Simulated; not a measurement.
# BaRe2: a trial structure relaxed, part 2 of 4

Aim: relax a trial structure of BaRe2 and see where it ends.

DFT PBE, scalar-relativistic, plane waves, PAW. Earlier steps stand in the parts before.

## 3. Coarse relaxation

File input.yaml:

```yaml
crystal:
  lattice:
    - [4.69379787, 0.0, 0.0]
    - [-2.34689893, 4.06494819, 0.0]
    - [0.0, 0.0, 7.64995472]
  atoms:
    - { symbol: Ba, position: [0.0, 0.0, 0.25] }
    - { symbol: Ba, position: [0.0, 0.0, 0.75] }
    - { symbol: Re, position: [0.33333333, 0.66666667, 0.45373434] }
    - { symbol: Re, position: [0.66666667, 0.33333333, 0.95373434] }
    - { symbol: Re, position: [0.66666667, 0.33333333, 0.54626566] }
    - { symbol: Re, position: [0.33333333, 0.66666667, 0.04626566] }
basis:
  ecutwfc: 420
kpoints:
  mp_grid: { grid: [6, 6, 2] }
hamiltonian:
  xc: pbe
scf:
  occupations: { method: gaussian, width: 0.1 }
  lower_state_search: "off"
output:
  forces: true
  stress: true
  eigenvalues: true
relax:
  adjacent_minimum: "off"
  f_tol: 0.04
  max_steps: 70
  cell: { stress_tol: 0.4 }
```

Run with:

```
dft run input.yaml --threads 1 --pin off --max-ram 2048MiB --backend cpu --events-out ev --progress --plain --runs-dir out
```

Standard output:

```text
Warning: RAYON_NUM_THREADS=1 ignored (pool sized by the plan → 1); use --threads N
Engine: dft, x86_64-unknown-linux-gnu
Pseudopotentials: kind: paw
Pseudopotential: Ba, paw, valence charge 10, recommended cutoff 420 eV (normal), Ba.paw
Pseudopotential: Re, paw, valence charge 15, recommended cutoff 420 eV (normal), Re.paw
Functional definition: PBE
  parameter kappa = 0.804
  parameter beta = 0.06672455060314922
  exchange = pbe_x(kappa = kappa, mu = beta*pi^2/3)
  correlation = pbe_c(beta = beta)
Crystal: 6 atoms, lattice volume = 145.961 Å³
Basis set: ecut = 420 eV, 2851 PW (Γ), exchange–correlation on 64×64×108 points (8 copies of the dense FFT grid, shifted against one another)
Bands: 48, of which v1, the nominal top of the filled ones, is band 40 counted from 1 (39 counted from 0)
Symmetry: 24 space group operations
Space group: P63/mmc (ITA 194), of the structure as read, at distance tolerance 5.3e-5 Å
k-points: 14 of 72
Non-local potential: Ba, projectors of the file, l = 0: 3, l = 1: 2, l = 2: 2, l = 3: 2
Non-local potential: Re, projectors of the file, l = 0: 3, l = 1: 2, l = 2: 2, l = 3: 1
PAW form: soft (Blöchl's): semilocal exchange-correlation on the pseudo side does not see the compensation charge
PAW one-centre angular grid: Ba, 194 points (default); XC on 64 Gauss nodes
PAW one-centre angular grid: Re, 590 points (default); XC on 64 Gauss nodes
Initial density: superposition of atomic densities (neutral atoms: chi_scale 0, normalization atom), corrected by the library's trained network
Initial wavefunctions: pseudopotential atomic-orbital guess
Functional: x = pbe(κ = 0.804, μ = 0.2195149727645171), c = pbe(β = 0.06672455060314922)
SCF iter   1: F=—  HF=-55363.264451 eV  |F-HF|=—  |Δ(HF+E_count)|=         —  Δρ=8.11e-3  dr2=5.26e-2  ethr=1.77e-3  ⟨swp⟩=5.9  Hψ=2447  notcnv=0
preconditioner: auto → Kerker (q_TF=auto, 2.468 Å⁻¹)  [metal: Δε(μ)=0.050 eV  Ē_g=5.899 eV  σ=0.100 eV  W_gap=0.27  n_scr=36 (ndim 8)  ℏωp=20.4 eV  f_vac=0.000  D(μ)=11.45/eV (n_scr^D=134)]
SCF iter   2: F=—  HF=-55363.257774 eV  |F-HF|=—  |Δ(HF+E_count)|=   6.68e-3  Δρ=4.37e-3  dr2=1.87e-2  ethr=6.58e-5  ⟨swp⟩=2.0  Hψ=1024  notcnv=0
SCF iter   3: F=—  HF=-55363.254299 eV  |F-HF|=—  |Δ(HF+E_count)|=   3.47e-3  Δρ=6.81e-4  dr2=1.52e-3  ethr=2.34e-5  ⟨swp⟩=2.3  Hψ=979  notcnv=0
SCF iter   4: F=—  HF=-55363.254092 eV  |F-HF|=—  |Δ(HF+E_count)|=   2.08e-4  Δρ=2.70e-4  dr2=1.65e-4  ethr=1.90e-6  ⟨swp⟩=2.4  Hψ=1145  notcnv=0
SCF iter   5: F=—  HF=-55363.254094 eV  |F-HF|=—  |Δ(HF+E_count)|=   2.40e-6  Δρ=5.18e-5  dr2=3.97e-6  ethr=2.06e-7  ⟨swp⟩=2.0  Hψ=967  notcnv=0
SCF iter   6: F=—  HF=-55363.254061 eV  |F-HF|=—  |Δ(HF+E_count)|=   3.27e-5  Δρ=9.75e-6  dr2=1.36e-7  ethr=4.96e-9  ⟨swp⟩=2.0  Hψ=1182  notcnv=0
SCF iter   7: F=-55363.254061 eV  HF=-55363.254061 eV  |F-HF|=7.49e-10  |Δ(HF+E_count)|=   8.47e-8  Δρ=2.67e-6  dr2=1.30e-8  ethr=1.25e-10  ⟨swp⟩=8.9  Hψ=2965  notcnv=0
SCF 1 converged in 7 iterations: F = -55363.254061 eV  dr2 = 1.30e-8
relax step   1: F+E_penalty+E_count = -55363.25406141 eV  Δ(F+E_penalty+E_count) = +0.000e0 eV  max|allowed force component| = 3.855e-1 eV/Å  Δτ_max = 0.0000 Å  P = -10.223 GPa  Ω = 145.961 Å³  (7 SCF iters, dr2 threshold 1.00e-7 eV, accepted)
Crystal: 6 atoms, lattice volume = 131.517 Å³
Basis set: ecut = 420 eV, 2587 PW (Γ), exchange–correlation on 64×64×108 points (8 copies of the dense FFT grid, shifted against one another)
Initial density: handed on by an earlier stage of this run
Initial wavefunctions: those handed on with the density
iter 1 solved again at ethr=5.85e-5 eV; its pass at ethr=3.10e-3 eV (dr2=4.68e-2 eV) is discarded
SCF iter   1: F=—  HF=-55364.142013 eV  |F-HF|=—  |Δ(HF+E_count)|=         —  Δρ=7.63e-3  dr2=4.70e-2  ethr=5.85e-5  ⟨swp⟩=2.0  Hψ=3665  notcnv=0
preconditioner: auto → Kerker (q_TF=auto, 2.511 Å⁻¹)  [metal: Δε(μ)=0.069 eV  Ē_g=6.338 eV  σ=0.100 eV  W_gap=0.36  n_scr=36 (ndim 8)  ℏωp=21.5 eV  f_vac=0.000  D(μ)=7.62/eV (n_scr^D=66)]
SCF iter   2: F=—  HF=-55364.134581 eV  |F-HF|=—  |Δ(HF+E_count)|=   7.43e-3  Δρ=4.25e-3  dr2=1.45e-2  ethr=5.85e-5  ⟨swp⟩=1.6  Hψ=784  notcnv=0
SCF iter   3: F=—  HF=-55364.132258 eV  |F-HF|=—  |Δ(HF+E_count)|=   2.32e-3  Δρ=5.78e-4  dr2=4.81e-4  ethr=1.81e-5  ⟨swp⟩=2.1  Hψ=1124  notcnv=0
SCF iter   4: F=—  HF=-55364.132173 eV  |F-HF|=—  |Δ(HF+E_count)|=   8.51e-5  Δρ=1.21e-4  dr2=1.66e-5  ethr=6.01e-7  ⟨swp⟩=2.0  Hψ=1238  notcnv=0
SCF iter   5: F=—  HF=-55364.132173 eV  |F-HF|=—  |Δ(HF+E_count)|=   1.18e-7  Δρ=3.44e-5  dr2=1.91e-6  ethr=2.08e-8  ⟨swp⟩=2.2  Hψ=1237  notcnv=0
SCF iter   6: F=-55364.132173 eV  HF=-55364.132173 eV  |F-HF|=3.86e-9  |Δ(HF+E_count)|=   1.17e-7  Δρ=8.33e-6  dr2=1.23e-7  ethr=7.50e-10  ⟨swp⟩=7.4  Hψ=3218  notcnv=0
SCF 2 converged in 6 iterations: F = -55364.132173 eV  dr2 = 1.23e-7
relax step   2: F+E_penalty+E_count = -55364.13217251 eV  Δ(F+E_penalty+E_count) = -8.781e-1 eV  max|allowed force component| = 2.540e-1 eV/Å  Δτ_max = 0.0307 Å  P = +0.160 GPa  Ω = 131.517 Å³  energy of the carried Pulay correction = +5.270e-3 eV  (6 SCF iters, dr2 threshold 6.00e-7 eV, accepted)
Crystal: 6 atoms, lattice volume = 130.725 Å³
Basis set: ecut = 420 eV, 2601 PW (Γ), exchange–correlation on 64×64×108 points (8 copies of the dense FFT grid, shifted against one another)
iter 1 solved again at ethr=3.62e-5 eV; its pass at ethr=3.10e-3 eV (dr2=2.89e-2 eV) is discarded
SCF iter   1: F=—  HF=-55364.534786 eV  |F-HF|=—  |Δ(HF+E_count)|=         —  Δρ=6.19e-3  dr2=2.94e-2  ethr=3.62e-5  ⟨swp⟩=2.3  Hψ=4200  notcnv=0
preconditioner: auto → Kerker (q_TF=auto, 2.514 Å⁻¹)  [metal: Δε(μ)=0.097 eV  Ē_g=6.440 eV  σ=0.100 eV  W_gap=0.48  n_scr=36 (ndim 8)  ℏωp=21.5 eV  f_vac=0.000  D(μ)=7.56/eV (n_scr^D=68)]
SCF iter   2: F=—  HF=-55364.531715 eV  |F-HF|=—  |Δ(HF+E_count)|=   3.07e-3  Δρ=3.68e-3  dr2=1.37e-2  ethr=3.62e-5  ⟨swp⟩=1.0  Hψ=672  notcnv=0
SCF iter   3: F=—  HF=-55364.529355 eV  |F-HF|=—  |Δ(HF+E_count)|=   2.36e-3  Δρ=6.83e-4  dr2=3.51e-4  ethr=1.71e-5  ⟨swp⟩=2.1  Hψ=1014  notcnv=0
SCF iter   4: F=—  HF=-55364.529401 eV  |F-HF|=—  |Δ(HF+E_count)|=   4.63e-5  Δρ=1.88e-4  dr2=6.66e-5  ethr=4.39e-7  ⟨swp⟩=2.2  Hψ=1228  notcnv=0
SCF iter   5: F=—  HF=-55364.529385 eV  |F-HF|=—  |Δ(HF+E_count)|=   1.61e-5  Δρ=6.74e-5  dr2=9.79e-6  ethr=8.32e-8  ⟨swp⟩=2.6  Hψ=1291  notcnv=0
SCF iter   6: F=-55364.529385 eV  HF=-55364.529385 eV  |F-HF|=8.51e-8  |Δ(HF+E_count)|=   1.75e-7  Δρ=1.49e-5  dr2=3.41e-7  ethr=7.50e-10  ⟨swp⟩=7.1  Hψ=4063  notcnv=0
SCF 3 converged in 6 iterations: F = -55364.529385 eV  dr2 = 3.41e-7
relax step   3: F+E_penalty+E_count = -55364.52938482 eV  Δ(F+E_penalty+E_count) = -3.972e-1 eV  max|allowed force component| = 1.767e-1 eV/Å  Δτ_max = 0.0289 Å  P = +4.501 GPa  Ω = 130.725 Å³  energy of the carried Pulay correction = +5.576e-3 eV  (6 SCF iters, dr2 threshold 6.00e-7 eV, accepted)
[... from here on, the SCF cycles and remarks between the steps are left out ...]
relax step   4: F+E_penalty+E_count = -55364.87958225 eV  Δ(F+E_penalty+E_count) = -3.502e-1 eV  max|allowed force component| = 1.975e-1 eV/Å  Δτ_max = 0.0241 Å  P = +3.027 GPa  Ω = 135.360 Å³  energy of the carried Pulay correction = +3.815e-3 eV  (7 SCF iters, dr2 threshold 6.00e-7 eV, accepted)
relax step   5: F+E_penalty+E_count = -55365.29091342 eV  Δ(F+E_penalty+E_count) = -4.113e-1 eV  max|allowed force component| = 7.613e-1 eV/Å  Δτ_max = 0.0400 Å  P = +2.880 GPa  Ω = 139.726 Å³  energy of the carried Pulay correction = +2.210e-3 eV  (7 SCF iters, dr2 threshold 6.00e-7 eV, accepted)
relax step   6: F+E_penalty+E_count = -55365.91020129 eV  Δ(F+E_penalty+E_count) = -6.193e-1 eV  max|allowed force component| = 2.458e-1 eV/Å  Δτ_max = 0.0878 Å  P = +3.522 GPa  Ω = 143.637 Å³  energy of the carried Pulay correction = +8.124e-4 eV  (7 SCF iters, dr2 threshold 6.00e-7 eV, accepted)
relax step   7: F+E_penalty+E_count = -55366.24891483 eV  Δ(F+E_penalty+E_count) = -3.387e-1 eV  max|allowed force component| = 3.450e-1 eV/Å  Δτ_max = 0.0397 Å  P = +2.237 GPa  Ω = 148.074 Å³  energy of the carried Pulay correction = -7.274e-4 eV  (7 SCF iters, dr2 threshold 6.00e-7 eV, accepted)
relax step   8: F+E_penalty+E_count = -55366.38164680 eV  Δ(F+E_penalty+E_count) = -1.327e-1 eV  max|allowed force component| = 5.628e-1 eV/Å  Δτ_max = 0.0252 Å  P = -0.513 GPa  Ω = 151.860 Å³  energy of the carried Pulay correction = -2.005e-3 eV  (7 SCF iters, dr2 threshold 6.00e-7 eV, accepted)
relax step   9: F+E_penalty+E_count = -55366.38936520 eV  Δ(F+E_penalty+E_count) = -7.718e-3 eV  max|allowed force component| = 3.648e-1 eV/Å  Δτ_max = 0.0300 Å  P = +0.481 GPa  Ω = 152.100 Å³  energy of the carried Pulay correction = -2.085e-3 eV  (6 SCF iters, dr2 threshold 6.00e-7 eV, accepted)
relax step  10: F+E_penalty+E_count = -55366.41007667 eV  Δ(F+E_penalty+E_count) = -2.071e-2 eV  max|allowed force component| = 2.427e-2 eV/Å  Δτ_max = 0.0109 Å  P = -0.224 GPa  Ω = 152.259 Å³  energy of the carried Pulay correction = -2.138e-3 eV  (6 SCF iters, dr2 threshold 6.00e-7 eV, accepted)
relax step  11: F+E_penalty+E_count = -55366.73554271 eV  Δ(F+E_penalty+E_count) = -3.255e-1 eV  max|allowed force component| = 1.028e-2 eV/Å  Δτ_max = 0.0000 Å  P = +2.375 GPa  Ω = 152.259 Å³  stress off target by 7.42e0 GPa  SCF on the basis re-selected at this cell (its energy is not comparable with the rows above)  (6 SCF iters)
relax step  12: F+E_penalty+E_count = -55366.94667034 eV  Δ(F+E_penalty+E_count) = -2.111e-1 eV  max|allowed force component| = 1.072e-1 eV/Å  Δτ_max = 0.0018 Å  P = +1.322 GPa  Ω = 156.515 Å³  energy of the carried Pulay correction = -1.645e-3 eV  (6 SCF iters, dr2 threshold 6.00e-7 eV, accepted)
relax step  13: F+E_penalty+E_count = -55366.99431516 eV  Δ(F+E_penalty+E_count) = -4.764e-2 eV  max|allowed force component| = 5.997e-1 eV/Å  Δτ_max = 0.0313 Å  P = -0.565 GPa  Ω = 162.932 Å³  energy of the carried Pulay correction = -4.542e-3 eV  (7 SCF iters, dr2 threshold 6.00e-7 eV, accepted)
relax step  14: F+E_penalty+E_count = -55367.06168243 eV  Δ(F+E_penalty+E_count) = -6.737e-2 eV  max|allowed force component| = 1.541e-2 eV/Å  Δτ_max = 0.0203 Å  P = +0.322 GPa  Ω = 162.715 Å³  energy of the carried Pulay correction = -4.404e-3 eV  (7 SCF iters, dr2 threshold 6.00e-7 eV, accepted)
relax step  15: F+E_penalty+E_count = -55367.06214233 eV  Δ(F+E_penalty+E_count) = -4.599e-4 eV  max|allowed force component| = 1.660e-2 eV/Å  Δτ_max = 0.0007 Å  P = -0.101 GPa  Ω = 163.147 Å³  energy of the carried Pulay correction = -4.620e-3 eV  (6 SCF iters, dr2 threshold 5.76e-7 eV, accepted)
Basis set: ecut = 420 eV, 3139 PW (Γ), exchange–correlation on 60×60×150 points (8 copies of the dense FFT grid, shifted against one another)
iter 1 solved again at ethr=2.88e-7 eV; its pass at ethr=3.10e-3 eV (dr2=2.31e-4 eV) is discarded
SCF iter   1: F=—  HF=-55367.068163 eV  |F-HF|=—  |Δ(HF+E_count)|=         —  Δρ=1.83e-4  dr2=5.59e-6  ethr=2.88e-7  ⟨swp⟩=3.6  Hψ=4510  notcnv=0
preconditioner: auto → Kerker (q_TF=auto, 2.423 Å⁻¹)  [metal: Δε(μ)=0.046 eV  Ē_g=6.620 eV  σ=0.100 eV  W_gap=0.25  n_scr=38 (ndim 8)  ℏωp=19.3 eV  f_vac=0.000  D(μ)=5.47/eV (n_scr^D=50)]
SCF iter   2: F=—  HF=-55367.068204 eV  |F-HF|=—  |Δ(HF+E_count)|=   4.06e-5  Δρ=9.67e-5  dr2=1.53e-6  ethr=6.99e-9  ⟨swp⟩=2.4  Hψ=1221  notcnv=0
SCF iter   3: F=—  HF=-55367.068215 eV  |F-HF|=—  |Δ(HF+E_count)|=   1.17e-5  Δρ=4.07e-6  dr2=9.27e-9  ethr=1.91e-9  ⟨swp⟩=2.0  Hψ=1236  notcnv=0
iter 4 did not close the SCF: its close was put off for the readings that it lacked (scf_convergence_deferred on its scf_iter line)
SCF iter   4: F=-55367.068215 eV  HF=-55367.068215 eV  |F-HF|=4.37e-10  |Δ(HF+E_count)|=   8.27e-9  Δρ=6.80e-7  dr2=1.15e-9  ethr=1.16e-11  ⟨swp⟩=3.0  Hψ=1269  notcnv=0
iter 5 did not close the SCF: its close was put off for the readings that it lacked (scf_convergence_deferred on its scf_iter line)
SCF iter   5: F=-55367.068215 eV  HF=-55367.068215 eV  |F-HF|=9.46e-11  |Δ(HF+E_count)|=  5.09e-11  Δρ=2.08e-7  dr2=1.98e-10  ethr=1.44e-12  ⟨swp⟩=2.2  Hψ=1069  notcnv=0
SCF iter   6: F=-55367.068215 eV  HF=-55367.068215 eV  |F-HF|=1.46e-11  |Δ(HF+E_count)|=  2.18e-11  Δρ=5.52e-8  dr2=6.44e-12  ethr=1.00e-12  ⟨swp⟩=3.4  Hψ=2137  notcnv=0
SCF 16 converged in 6 iterations: F = -55367.068215 eV  dr2 = 6.44e-12
relax step  16: F+E_penalty+E_count = -55367.06821531 eV  Δ(F+E_penalty+E_count) = -6.073e-3 eV  max|allowed force component| = 1.719e-2 eV/Å  Δτ_max = 0.0000 Å  P = -0.089 GPa  Ω = 163.147 Å³  stress off target by 1.59e-1 GPa  SCF on the basis re-selected at this cell (its energy is not comparable with the rows above)  (6 SCF iters)
basis re-selected at this cell: Δ(F+E_penalty+E_count) = -6.073e-3 eV, ΔP = +0.012 GPa vs the last step (what re-selecting the basis moved, of the pressure what is left beyond the Pulay correction that the steps carried, after the strain that the cell walked since its last selection, with what the two solves' SCF thresholds leave and, on support functions, any second-order correction that the steps lacked; it is no measure of the basis error at this ecutwfc). The dense FFT grid was sized anew with the basis: this SCF ran on 30×30×75 points, the steps before it on 30×30×72, so part of this shift can come from that change (see relax.cell in the input reference). This SCF's stress stands 1.59e-1 GPa from its target on what of the cell is left free (relax.cell.stress_tol is 4.00e-1 GPa) and its largest allowed force component is 1.72e-2 eV/Å (relax.f_tol is 4.00e-2 eV/Å): within both
SCF converged after 6 iterations
Free energy (F): -55367.068215 eV
Harris-Foulkes:  -55367.068215 eV  (|F-HF|=1.46e-11)
Internal energy: -55367.040875 eV  (E = F + TS)
E sigma→0 (E₀):  -55367.054545 eV
Entropy (-TS):   -0.027341 eV (-4.557 meV/atom)
Fermi energy:    12.501189 eV
--- Per-component energies (eV) ---
  E_band       = -950.458425
  E_kinetic    = 2491.474791
  E_local      = -7172.475361  (includes V_loc(G=0)·N_el)
  E_nonlocal   = 325.706454
  E_hartree    = 2766.307438
  E_xc         = -1943.216400
  E_vxc        = -1476.275140  (∫ρ·V_xc dr)
  E_paw        = -45092.312012  (= ΣΔE_a)
  E_vpaw       = -651.503639  (= ΣTr[D̂ρ^β])
  E_aug_tail   = -0.000318  (compensation charges beyond the density's cutoff)
  E_ewald      = -6742.525466
  E_smearing   = -0.027341  (= −TS)
  E_closure    = -0.000000  (closes the sum)
  Σ components = -55367.068215   (vs F -55367.068215, Δ=0.00e0)
--- Forces (eV/Å), atoms counted from 1 ---
  atom   1  Ba     0.00000000     0.00000000     0.00000000
  atom   2  Ba     0.00000000    -0.00000000    -0.00000000
  atom   3  Re    -0.00000000     0.00000000     0.01718911
  atom   4  Re     0.00000000    -0.00000000     0.01718911
  atom   5  Re    -0.00000000    -0.00000000    -0.01718911
  atom   6  Re    -0.00000000     0.00000000    -0.01718911
  max |Σ_I F_I| component: 6.94e-17 eV/Å
--- Stress (GPa, compression-positive) ---
       -0.159338      -0.000000      -0.000000
       -0.000000      -0.159338       0.000000
       -0.000000       0.000000       0.051836
  P = ⅓ Tr σ = -0.0889 GPa (-0.889 kbar)
--- Band table (eV; the first three rows and the last of 14) ---
  k-point 0: bands = ["-66.9026", "-66.9026", "-66.6302", "-66.6302", "-29.4077", "-29.4077", "-29.4076", "-29.4076", "-28.7673", "-28.7670", "-28.4602", "-28.4602", "-28.1296", "-28.1296", "-28.1296", "-28.1296", "-14.6139", "-14.6088", "-0.1023", "0.0881", "0.4087", "0.4087", "0.4092", "0.4092", "6.3502", "7.1830", "9.7734", "10.0954", "10.0954", "10.1772", "10.1772", "11.0124", "11.0972", "11.4003", "11.4003", "11.4637", "11.4637", "11.6572", "11.6572", "11.8142", "11.8142", "13.1019", "13.4564", "13.9700", "13.9700", "14.2192", "14.2192", "14.7408"]
  k-point 1: bands = ["-66.9026", "-66.9026", "-66.6302", "-66.6302", "-29.4077", "-29.4077", "-29.4077", "-29.4077", "-28.7672", "-28.7672", "-28.4602", "-28.4602", "-28.1296", "-28.1296", "-28.1296", "-28.1296", "-14.6113", "-14.6113", "-0.0099", "-0.0099", "0.4089", "0.4089", "0.4089", "0.4089", "6.7453", "6.7453", "10.0541", "10.0541", "10.1373", "10.1373", "10.1373", "10.1373", "11.4133", "11.4133", "11.4133", "11.4133", "11.7480", "11.7480", "11.7480", "11.7480", "12.8656", "12.8656", "13.3399", "13.3399", "14.1123", "14.1123", "14.1123", "14.1123"]
  k-point 2: bands = ["-66.8868", "-66.8868", "-66.6466", "-66.6466", "-29.4359", "-29.4359", "-29.3531", "-29.3531", "-28.7433", "-28.7430", "-28.4915", "-28.4915", "-28.1803", "-28.1803", "-28.0969", "-28.0969", "-14.5965", "-14.5926", "-0.0387", "0.1108", "0.2032", "0.2190", "0.3637", "0.3682", "6.8429", "7.4702", "9.7537", "9.7581", "9.9058", "9.9643", "10.0272", "10.8185", "10.9137", "10.9142", "10.9353", "11.1636", "11.2550", "12.0051", "12.2942", "12.3813", "12.4741", "12.6849", "12.9766", "14.0919", "14.2938", "14.4171", "14.4992", "14.5565"]
  k-point 13: bands = ["-66.7676", "-66.7676", "-66.7676", "-66.7676", "-29.5689", "-29.5689", "-28.8487", "-28.8487", "-28.8487", "-28.8487", "-28.5422", "-28.5422", "-28.5421", "-28.5421", "-27.9461", "-27.9461", "-14.5350", "-14.5350", "-0.1116", "-0.1116", "-0.0959", "-0.0959", "0.1773", "0.1773", "8.1640", "8.1640", "9.5599", "9.5599", "9.6959", "9.6959", "9.7660", "9.7660", "10.5351", "10.5351", "11.0644", "11.0644", "11.6710", "11.6710", "12.0607", "12.0607", "13.9042", "13.9042", "13.9679", "13.9679", "14.4966", "14.4966", "15.4286", "15.4286"]
--- Relaxed structure (14 steps of the walk, 14 accepted, 2 SCFs on fresh bases) ---
  F+E_penalty+E_count = -55367.06821531 eV   max|allowed force component| = 1.719e-2 eV/Å   (the final SCF, on the basis selected at the relaxed cell)
  cell:  # Å, volume = 163.1471 Å³
    - [4.172737876782571, -2.566292093146944e-9, -2.6343257550350553e-17]
    - [-2.0863689361688116, 3.613697005910394, 1.3171628761144392e-17]
    - [-4.293425775011377e-17, -1.3991252690726738e-34, 10.819483106322245]
  atoms:
    - { symbol: Ba, position: [1.925929944387236e-33, -4.838246668416677e-34, 0.25] }
    - { symbol: Ba, position: [-1.5407439555097887e-33, 4.321684454129819e-34, 0.75] }
    - { symbol: Re, position: [0.3333333333333335, 0.6666666666666667, 0.48738480232609954] }
    - { symbol: Re, position: [0.6666666666666667, 0.33333333333333337, 0.9873848023260995] }
    - { symbol: Re, position: [0.6666666666666667, 0.33333333333333337, 0.5126151976739003] }
    - { symbol: Re, position: [0.3333333333333335, 0.6666666666666667, 0.012615197673900451] }
```

Wall time 98 s (1 thread of AMD EPYC 7R13 (Zen 3), shared host); peak memory 0.57 GiB.

Step by step:

```
step  energy from step 1 (eV/cell)  largest force component (eV/Å)  pressure (GPa)  volume (Å³)
   1                        0.0000                          0.3855          -10.22       145.96
   2                       -0.8781                          0.2540            0.16       131.52
   3                       -1.2753                          0.1767            4.50       130.72
   4                       -1.6255                          0.1975            3.03       135.36
   5                       -2.0369                          0.7613            2.88       139.73
   6                       -2.6561                          0.2458            3.52       143.64
   7                       -2.9949                          0.3450            2.24       148.07
   8                       -3.1276                          0.5628           -0.51       151.86
   9                       -3.1353                          0.3648            0.48       152.10
  10                       -3.1560                          0.0243           -0.22       152.26
  11                       -3.4815                          0.0103            2.38       152.26
  12                       -3.6926                          0.1072            1.32       156.52
  13                       -3.7403                          0.5997           -0.56       162.93
  14                       -3.8076                          0.0154            0.32       162.71
  15                       -3.8081                          0.0166           -0.10       163.15
  16                       -3.8142                          0.0172           -0.09       163.15
```

Step 1 is the start. Steps 11, 16 each repeat the geometry before them on a plane-wave basis chosen anew, so the energy can jump there without any move.

|  | before | after | change |
| --- | --- | --- | --- |
| a (Å) | 4.694 | 4.173 | -11.1 % |
| b (Å) | 4.694 | 4.173 | -11.1 % |
| c (Å) | 7.650 | 10.819 | +41.4 % |
| volume (Å³/atom) | 24.33 | 27.19 | +11.8 % |
| shortest distance (Å) | 2.801 | 2.425 | -13.4 % |
| space group (0.01 Å) | P6_3/mmc | P6_3/mmc | same |

The run keeps the 24 symmetry operations of the start, so it could not have lowered the symmetry.

[end of part 2 of 4]
